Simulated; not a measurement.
# CdTe: energies, forces and stress near the listed structure, part 2 of 2

How do energy, forces, pressure and gap of CdTe change under random distortions, further strains and shifts? Each case is one self-consistent run.

DFT PBE, scalar-relativistic, plane waves, PAW.

### Step 4. A change within a subgroup

Against the listed cell: strain xx, yy, zz, yz, xz, xy = -3.1, -2.4, -1.2, +0.0, -0.8, +0.0 %; atoms moved by 0.06 Å root mean square, at most 0.06 Å.

input.yaml reads:

```yaml
crystal:
  lattice:
    - [4.4907941892, 0.0, -0.0373441333]
    - [-2.2453970946, 3.9171894151, 0.0186720666]
    - [-0.0612756034, 0.0, 7.5092263615]
  atoms:
    - { symbol: Cd, position: [0.3214000706, 0.6581309507, 0.0057386875] }
    - { symbol: Cd, position: [0.6632691299, 0.3418690493, 0.5057386875] }
    - { symbol: Te, position: [0.3426027773, 0.669874765, 0.3692613125] }
    - { symbol: Te, position: [0.6727280223, 0.330125235, 0.8692613125] }
basis:
  ecutwfc: 420
kpoints:
  mp_grid: { grid: [9, 9, 6] }
hamiltonian:
  xc: pbe
scf:
  occupations: { method: gaussian, width: 0.05 }
output:
  forces: true
  stress: true
  eigenvalues: true
  populations: true
```

Output:

```text
Warning: RAYON_NUM_THREADS=1 ignored (pool sized by the plan → 1); use --threads N
Engine: dft, x86_64-unknown-linux-gnu
Pseudopotentials: kind: paw
Pseudopotential: Cd, paw, valence charge 20, recommended cutoff 420 eV (normal), Cd.paw
Pseudopotential: Te, paw, valence charge 16, recommended cutoff 420 eV (normal), Te.paw
Functional definition: PBE
  parameter kappa = 0.804
  parameter beta = 0.06672455060314922
  exchange = pbe_x(kappa = kappa, mu = beta*pi^2/3)
  correlation = pbe_c(beta = beta)
Crystal: 4 atoms, lattice volume = 132.088 Å³
Basis set: ecut = 420 eV, 2591 PW (Γ), exchange–correlation on 64×64×108 points (8 copies of the dense FFT grid, shifted against one another)
Bands: 44, of which v1, the nominal top of the filled ones, is band 36 counted from 1 (35 counted from 0)
Symmetry: 2 space group operations
Space group: Cc (ITA 9), of the structure as read, at distance tolerance 5.1e-5 Å
k-points: 140 of 486 (time reversal used)
Non-local potential: Cd, projectors of the file, l = 0: 3, l = 1: 2, l = 2: 2, l = 3: 1
Non-local potential: Te, projectors of the file, l = 0: 2, l = 1: 2, l = 2: 2, l = 3: 2
PAW form: soft (Blöchl's): semilocal exchange-correlation on the pseudo side does not see the compensation charge
PAW one-centre angular grid: Cd, 590 points (default); XC on 64 Gauss nodes
PAW one-centre angular grid: Te, 590 points (default); XC on 64 Gauss nodes
Initial density: superposition of atomic densities (neutral atoms: chi_scale 0, normalization atom), corrected by the library's trained network
Initial wavefunctions: pseudopotential atomic-orbital guess
Functional: x = pbe(κ = 0.804, μ = 0.2195149727645171), c = pbe(β = 0.06672455060314922)
SCF iter   1: F=—  HF=-30470.454427 eV  |F-HF|=—  |Δ(HF+E_count)|=         —  Δρ=1.37e-3  dr2=5.58e-3  ethr=1.77e-3  ⟨swp⟩=7.6  Hψ=25285  notcnv=0  defer=75
preconditioner: auto → Resta (q_TF=auto, 2.466 Å⁻¹)  ε∞=3.8  [insulator: Δε(μ)=0.816 eV  Ē_g=11.544 eV  σ=0.050 eV  W_gap=1.00  n_scr=34 (ndim 8)  ℏωp=19.4 eV  f_vac=0.179  D(μ)=0.00/eV (n_scr^D=0)  ε∞_Penn≈3.8]
SCF iter   2: F=—  HF=-30470.453912 eV  |F-HF|=—  |Δ(HF+E_count)|=   5.15e-4  Δρ=8.13e-4  dr2=1.92e-3  ethr=7.75e-6  ⟨swp⟩=2.0  Hψ=9955  notcnv=0  defer=196
SCF iter   3: F=—  HF=-30470.453733 eV  |F-HF|=—  |Δ(HF+E_count)|=   1.79e-4  Δρ=4.25e-4  dr2=1.71e-4  ethr=2.67e-6  ⟨swp⟩=2.0  Hψ=8297  notcnv=0  defer=196
SCF iter   4: F=—  HF=-30470.453722 eV  |F-HF|=—  |Δ(HF+E_count)|=   1.11e-5  Δρ=1.30e-4  dr2=3.33e-5  ethr=2.38e-7  ⟨swp⟩=2.0  Hψ=10091  notcnv=0  defer=196
SCF iter   5: F=—  HF=-30470.453739 eV  |F-HF|=—  |Δ(HF+E_count)|=   1.75e-5  Δρ=5.07e-5  dr2=5.61e-6  ethr=4.63e-8  ⟨swp⟩=2.2  Hψ=8612  notcnv=0  defer=196
SCF iter   6: F=—  HF=-30470.453746 eV  |F-HF|=—  |Δ(HF+E_count)|=   6.56e-6  Δρ=1.30e-5  dr2=3.51e-7  ethr=7.79e-9  ⟨swp⟩=2.0  Hψ=8297  notcnv=0  defer=196
SCF iter   7: F=-30470.453747 eV  HF=-30470.453747 eV  |F-HF|=4.56e-8  |Δ(HF+E_count)|=   6.26e-7  Δρ=5.81e-6  dr2=5.04e-8  ethr=1.39e-10  ⟨swp⟩=10.7  Hψ=29397  notcnv=0
SCF 1 converged in 7 iterations: F = -30470.453747 eV  dr2 = 5.04e-8
SCF converged after 7 iterations
Free energy (F): -30470.453747 eV
Harris-Foulkes:  -30470.453747 eV  (|F-HF|=4.56e-8)
Internal energy: -30470.453747 eV  (E = F + TS)
E sigma→0 (E₀):  -30470.453747 eV
Fermi energy:    8.384473 eV
--- Per-component energies (eV) ---
  E_band       = -1555.068184
  E_kinetic    = 1372.931656
  E_local      = -10726.907371  (includes V_loc(G=0)·N_el)
  E_nonlocal   = -553.570274
  E_hartree    = 5423.071837
  E_xc         = -603.125365
  E_vxc        = -653.029519  (∫ρ·V_xc dr)
  E_paw        = -17491.543852  (= ΣΔE_a)
  E_vpaw       = -1840.643408  (= ΣTr[D̂ρ^β])
  E_aug_tail   = -0.000371  (compensation charges beyond the density's cutoff)
  E_ewald      = -7891.310006
  E_smearing   = -0.000000  (= −TS)
  E_closure    = -0.000000  (closes the sum)
  Σ components = -30470.453747   (vs F -30470.453747, Δ=0.00e0)
--- Forces (eV/Å), atoms counted from 1 ---
  atom   1  Cd     0.43120988     0.16415233    -0.26724820
  atom   2  Cd     0.43120988    -0.16415233    -0.26724820
  atom   3  Te    -0.43122186     0.18640379     0.26724923
  atom   4  Te    -0.43122186    -0.18640379     0.26724923
  max |Σ_I F_I| component: 2.40e-5 eV/Å
--- Stress (GPa, compression-positive) ---
        4.368662       0.000000       1.191792
        0.000000       3.300001       0.000000
        1.191792       0.000000       5.024809
  P = ⅓ Tr σ = 4.2312 GPa (42.312 kbar)
--- Band table (eV; the first three rows and the last of 140) ---
  k-point 0: bands = ["-94.3132", "-94.3132", "-55.3808", "-55.3807", "-55.3747", "-55.3747", "-55.3739", "-55.3739", "-28.2050", "-28.2047", "-28.1997", "-28.1996", "-28.1815", "-28.1814", "-28.1740", "-28.1740", "-28.1704", "-28.1703", "-3.4706", "-3.0366", "-0.5455", "-0.4833", "-0.4782", "-0.4105", "-0.4044", "-0.2386", "-0.2362", "-0.2105", "-0.2072", "0.1257", "3.1504", "7.0853", "7.1097", "7.7253", "7.9647", "7.9660", "8.8015", "9.8073", "12.4205", "12.5380", "12.6356", "13.7008", "13.8016", "15.2986"]
  k-point 1: bands = ["-94.3132", "-94.3132", "-55.3808", "-55.3807", "-55.3747", "-55.3747", "-55.3739", "-55.3739", "-28.2049", "-28.2047", "-28.1996", "-28.1996", "-28.1815", "-28.1814", "-28.1740", "-28.1740", "-28.1704", "-28.1703", "-3.4412", "-3.0644", "-0.5313", "-0.4772", "-0.4763", "-0.4142", "-0.4080", "-0.2361", "-0.2337", "-0.2115", "-0.2089", "0.0341", "3.3996", "7.0093", "7.1341", "7.1636", "7.9006", "7.9024", "9.4182", "9.8581", "12.4758", "12.4960", "12.6125", "13.5726", "13.6736", "15.1410"]
  k-point 2: bands = ["-94.3132", "-94.3132", "-55.3808", "-55.3808", "-55.3747", "-55.3747", "-55.3739", "-55.3739", "-28.2049", "-28.2047", "-28.1996", "-28.1996", "-28.1815", "-28.1814", "-28.1740", "-28.1740", "-28.1704", "-28.1704", "-3.3604", "-3.1419", "-0.4998", "-0.4762", "-0.4401", "-0.4217", "-0.4156", "-0.2300", "-0.2271", "-0.2163", "-0.2149", "-0.1531", "4.0486", "5.9605", "7.2679", "7.2873", "7.7349", "7.7409", "9.9959", "10.0448", "12.5576", "12.6338", "12.7503", "13.2923", "13.3883", "14.2297"]
  k-point 139: bands = ["-94.3132", "-94.3132", "-55.3808", "-55.3808", "-55.3747", "-55.3747", "-55.3740", "-55.3740", "-28.2046", "-28.2044", "-28.1998", "-28.1997", "-28.1816", "-28.1814", "-28.1736", "-28.1735", "-28.1702", "-28.1702", "-3.0875", "-2.9215", "-0.4568", "-0.4373", "-0.3589", "-0.3412", "-0.2615", "-0.2559", "-0.2189", "-0.2185", "-0.0002", "0.3561", "3.5213", "4.4206", "5.3347", "5.5504", "6.5910", "6.7853", "10.9287", "11.6496", "11.9640", "12.7408", "13.5969", "13.6149", "14.5923", "15.0512"]
--- Löwdin populations: 4 sites ---
  site symbol       q [e]
     0     Cd     18.8444
     1     Cd     18.8444
     2     Te     16.9334
     3     Te     16.9334
  spilling = 0.006173 (of n_electrons = 72.000000)
```

Run time: 39 s. Hardware: 1 thread of an x86-64 CPU, shared host; peak memory 0.8 GiB.

Per atom:

```
atom  Löwdin electrons
 Cd1             18.84
 Cd2             18.84
 Te3             16.93
 Te4             16.93
```

The Löwdin counts miss 0.44 of the 72 electrons, which the atomic orbitals do not span, so they are no charges.

### Step 5. A distortion that keeps the symmetry

The change: strain xx, yy, zz, yz, xz, xy = +3.0, +3.0, +0.0, +0.0, +0.0, +0.0 %; atoms moved by 0.06 Å root mean square, at most 0.06 Å.

input.yaml reads:

```yaml
crystal:
  lattice:
    - [4.7728674936, 0.0, 0.0]
    - [-2.3864337468, 4.1334244983, 0.0]
    - [0.0, 0.0, 7.6034204962]
  atoms:
    - { symbol: Cd, position: [0.33333333, 0.66666667, 0.0082567711] }
    - { symbol: Cd, position: [0.66666667, 0.33333333, 0.5082567711] }
    - { symbol: Te, position: [0.33333333, 0.66666667, 0.3667432289] }
    - { symbol: Te, position: [0.66666667, 0.33333333, 0.8667432289] }
basis:
  ecutwfc: 420
kpoints:
  mp_grid: { grid: [9, 9, 6] }
hamiltonian:
  xc: pbe
scf:
  occupations: { method: gaussian, width: 0.05 }
output:
  forces: true
  stress: true
  eigenvalues: true
```

Output:

```text
Warning: RAYON_NUM_THREADS=1 ignored (pool sized by the plan → 1); use --threads N
[... 9 set-up lines as earlier in the session ...]
Crystal: 4 atoms, lattice volume = 150.002 Å³
Basis set: ecut = 420 eV, 2887 PW (Γ), exchange–correlation on 64×64×108 points (8 copies of the dense FFT grid, shifted against one another)
Bands: 44, of which v1, the nominal top of the filled ones, is band 36 counted from 1 (35 counted from 0)
Symmetry: 12 space group operations
Space group: P63mc (ITA 186), of the structure as read, at distance tolerance 5.3e-5 Å
k-points: 48 of 486 (time reversal used)
[... 8 set-up lines as earlier in the session ...]
SCF iter   1: F=—  HF=-30470.530418 eV  |F-HF|=—  |Δ(HF+E_count)|=         —  Δρ=1.28e-3  dr2=6.16e-3  ethr=1.77e-3  ⟨swp⟩=7.2  Hψ=8458  notcnv=0  defer=20
preconditioner: auto → Resta (q_TF=auto, 2.414 Å⁻¹)  ε∞=3.7  [insulator: Δε(μ)=0.485 eV  Ē_g=11.058 eV  σ=0.050 eV  W_gap=1.00  n_scr=34 (ndim 8)  ℏωp=18.2 eV  f_vac=0.214  D(μ)=0.00/eV (n_scr^D=0)  ε∞_Penn≈3.7]
SCF iter   2: F=—  HF=-30470.529934 eV  |F-HF|=—  |Δ(HF+E_count)|=   4.84e-4  Δρ=7.62e-4  dr2=1.99e-3  ethr=8.56e-6  ⟨swp⟩=2.0  Hψ=3432  notcnv=0  defer=64
SCF iter   3: F=—  HF=-30470.529802 eV  |F-HF|=—  |Δ(HF+E_count)|=   1.31e-4  Δρ=3.61e-4  dr2=1.48e-4  ethr=2.76e-6  ⟨swp⟩=2.0  Hψ=2862  notcnv=0  defer=26
automatic band count: iteration 3 solves 43 bands in place of 44: the levels show a gap, and the empty bands left out lie too high to hold charge; the band table lists the bands solved (type scf.n_extra_bands for more)
SCF iter   4: F=—  HF=-30470.529776 eV  |F-HF|=—  |Δ(HF+E_count)|=   2.62e-5  Δρ=1.01e-4  dr2=2.61e-5  ethr=2.06e-7  ⟨swp⟩=2.0  Hψ=3515  notcnv=0  defer=26
SCF iter   5: F=—  HF=-30470.529819 eV  |F-HF|=—  |Δ(HF+E_count)|=   4.31e-5  Δρ=4.63e-5  dr2=5.73e-6  ethr=3.63e-8  ⟨swp⟩=2.2  Hψ=2935  notcnv=0  defer=26
SCF iter   6: F=—  HF=-30470.529826 eV  |F-HF|=—  |Δ(HF+E_count)|=   6.23e-6  Δρ=1.24e-5  dr2=4.21e-7  ethr=7.95e-9  ⟨swp⟩=2.0  Hψ=2844  notcnv=0  defer=26
SCF iter   7: F=-30470.529826 eV  HF=-30470.529826 eV  |F-HF|=3.55e-8  |Δ(HF+E_count)|=   6.37e-7  Δρ=4.92e-6  dr2=4.23e-8  ethr=1.39e-10  ⟨swp⟩=9.8  Hψ=9204  notcnv=0
SCF 1 converged in 7 iterations: F = -30470.529826 eV  dr2 = 4.23e-8
SCF converged after 7 iterations
Free energy (F): -30470.529826 eV
Harris-Foulkes:  -30470.529826 eV  (|F-HF|=3.55e-8)
Internal energy: -30470.529826 eV  (E = F + TS)
E sigma→0 (E₀):  -30470.529826 eV
Fermi energy:    6.468288 eV
--- Per-component energies (eV) ---
  E_band       = -1657.876618
  E_kinetic    = 1368.362418
  E_local      = -11305.842666  (includes V_loc(G=0)·N_el)
  E_nonlocal   = -553.432256
  E_hartree    = 5662.182414
  E_xc         = -600.364626
  E_vxc        = -649.198756  (∫ρ·V_xc dr)
  E_paw        = -17492.250603  (= ΣΔE_a)
  E_vpaw       = -1842.135333  (= ΣTr[D̂ρ^β])
  E_aug_tail   = -0.000361  (compensation charges beyond the density's cutoff)
  E_ewald      = -7549.184147
  E_smearing   = -0.000000  (= −TS)
  E_closure    = 0.000000  (closes the sum)
  Σ components = -30470.529826   (vs F -30470.529826, Δ=0.00e0)
--- Forces (eV/Å), atoms counted from 1 ---
  atom   1  Cd     0.00000000     0.00000000    -0.74014350
  atom   2  Cd    -0.00000000     0.00000000    -0.74014350
  atom   3  Te     0.00000000    -0.00000000     0.74016120
  atom   4  Te     0.00000000     0.00000000     0.74016120
  max |Σ_I F_I| component: 3.54e-5 eV/Å
--- Stress (GPa, compression-positive) ---
       -2.034624       0.000000       0.000000
        0.000000      -2.034624       0.000000
       -0.000000      -0.000000       2.273376
  P = ⅓ Tr σ = -0.5986 GPa (-5.986 kbar)
--- Band table (eV; the first three rows and the last of 48) ---
  k-point 0: bands = ["-95.7874", "-95.7874", "-56.8531", "-56.8530", "-56.8481", "-56.8481", "-56.8481", "-56.8481", "-29.6810", "-29.6808", "-29.6656", "-29.6656", "-29.6654", "-29.6654", "-29.6419", "-29.6419", "-29.6418", "-29.6418", "-4.5458", "-4.1948", "-1.9099", "-1.8292", "-1.8292", "-1.7691", "-1.7691", "-1.6789", "-1.6789", "-1.6631", "-1.6631", "-1.3660", "2.0160", "5.4133", "5.4133", "6.0116", "6.2096", "6.2096", "6.7237", "7.8188", "10.6700", "10.6700", "11.3389", "11.9132", "11.9132"]
  k-point 1: bands = ["-95.7874", "-95.7874", "-56.8531", "-56.8531", "-56.8481", "-56.8481", "-56.8481", "-56.8481", "-29.6810", "-29.6809", "-29.6656", "-29.6656", "-29.6654", "-29.6654", "-29.6419", "-29.6419", "-29.6418", "-29.6418", "-4.5211", "-4.2164", "-1.8931", "-1.8260", "-1.8260", "-1.7743", "-1.7743", "-1.6771", "-1.6771", "-1.6631", "-1.6631", "-1.4353", "2.2196", "5.3310", "5.4599", "5.4599", "6.1477", "6.1477", "7.3428", "7.8729", "10.7253", "10.7253", "11.1222", "11.7778", "11.7778"]
  k-point 2: bands = ["-95.7874", "-95.7874", "-56.8531", "-56.8531", "-56.8481", "-56.8481", "-56.8481", "-56.8481", "-29.6810", "-29.6809", "-29.6656", "-29.6656", "-29.6654", "-29.6654", "-29.6419", "-29.6419", "-29.6419", "-29.6419", "-4.4542", "-4.2774", "-1.8378", "-1.8169", "-1.8169", "-1.7874", "-1.7874", "-1.6726", "-1.6726", "-1.6642", "-1.6642", "-1.5873", "2.7629", "4.4053", "5.5914", "5.5914", "5.9864", "5.9864", "7.9681", "8.0132", "10.8891", "10.8891", "10.9712", "11.4735", "11.4735"]
  k-point 47: bands = ["-95.7874", "-95.7874", "-56.8531", "-56.8531", "-56.8482", "-56.8482", "-56.8482", "-56.8482", "-29.6808", "-29.6808", "-29.6656", "-29.6656", "-29.6655", "-29.6655", "-29.6417", "-29.6417", "-29.6417", "-29.6417", "-4.1660", "-4.1660", "-1.8252", "-1.8252", "-1.7718", "-1.7718", "-1.6853", "-1.6853", "-1.6628", "-1.6628", "-1.2692", "-1.2692", "2.3891", "2.3891", "4.1929", "4.1929", "5.1783", "5.1783", "8.9830", "8.9830", "11.2019", "11.2019", "11.6082", "11.6082", "13.3072"]
```

It took 13 s on 1 thread of an x86-64 CPU, shared host; peak memory 0.56 GiB.

### Step 6. Results

This closing draws on all 2 parts.

```
step                                  case  energy (meV/atom)  pressure (GPa)  largest force (eV/Å)  gap on the mesh (eV)
   2    a random distortion, cell strained               +0.0            -1.5                  0.42                  0.48
   3        a distortion of lower symmetry              +74.9            -2.4                  0.97                  0.25
   4            a change within a subgroup              +32.9             4.2                  0.54                  0.84
   5  a distortion that keeps the symmetry              +13.9            -0.6                  0.74                  0.51
```

Energies are counted from step 2, with the smearing taken to zero. 

What this shows: Among the distorted cells of the listed formula and level the largest force, 0.97 eV/Å, acts on Te3 in step 3. The pressure is 4.2 GPa in the smallest cell and -2.4 GPa in the largest; between them shape and moved atoms count too. Among the distorted cells of the listed formula and level the gap runs from 0.25 eV to 0.84 eV. These runs have no spin-orbit coupling; with Te it would split and shift bands.

These are semilocal Kohn-Sham gaps, which aren't the measured quantity. Such gaps usually fall short of the measured ones; spin-orbit coupling, left out here, narrows gaps with Te, so the two errors partly cancel.
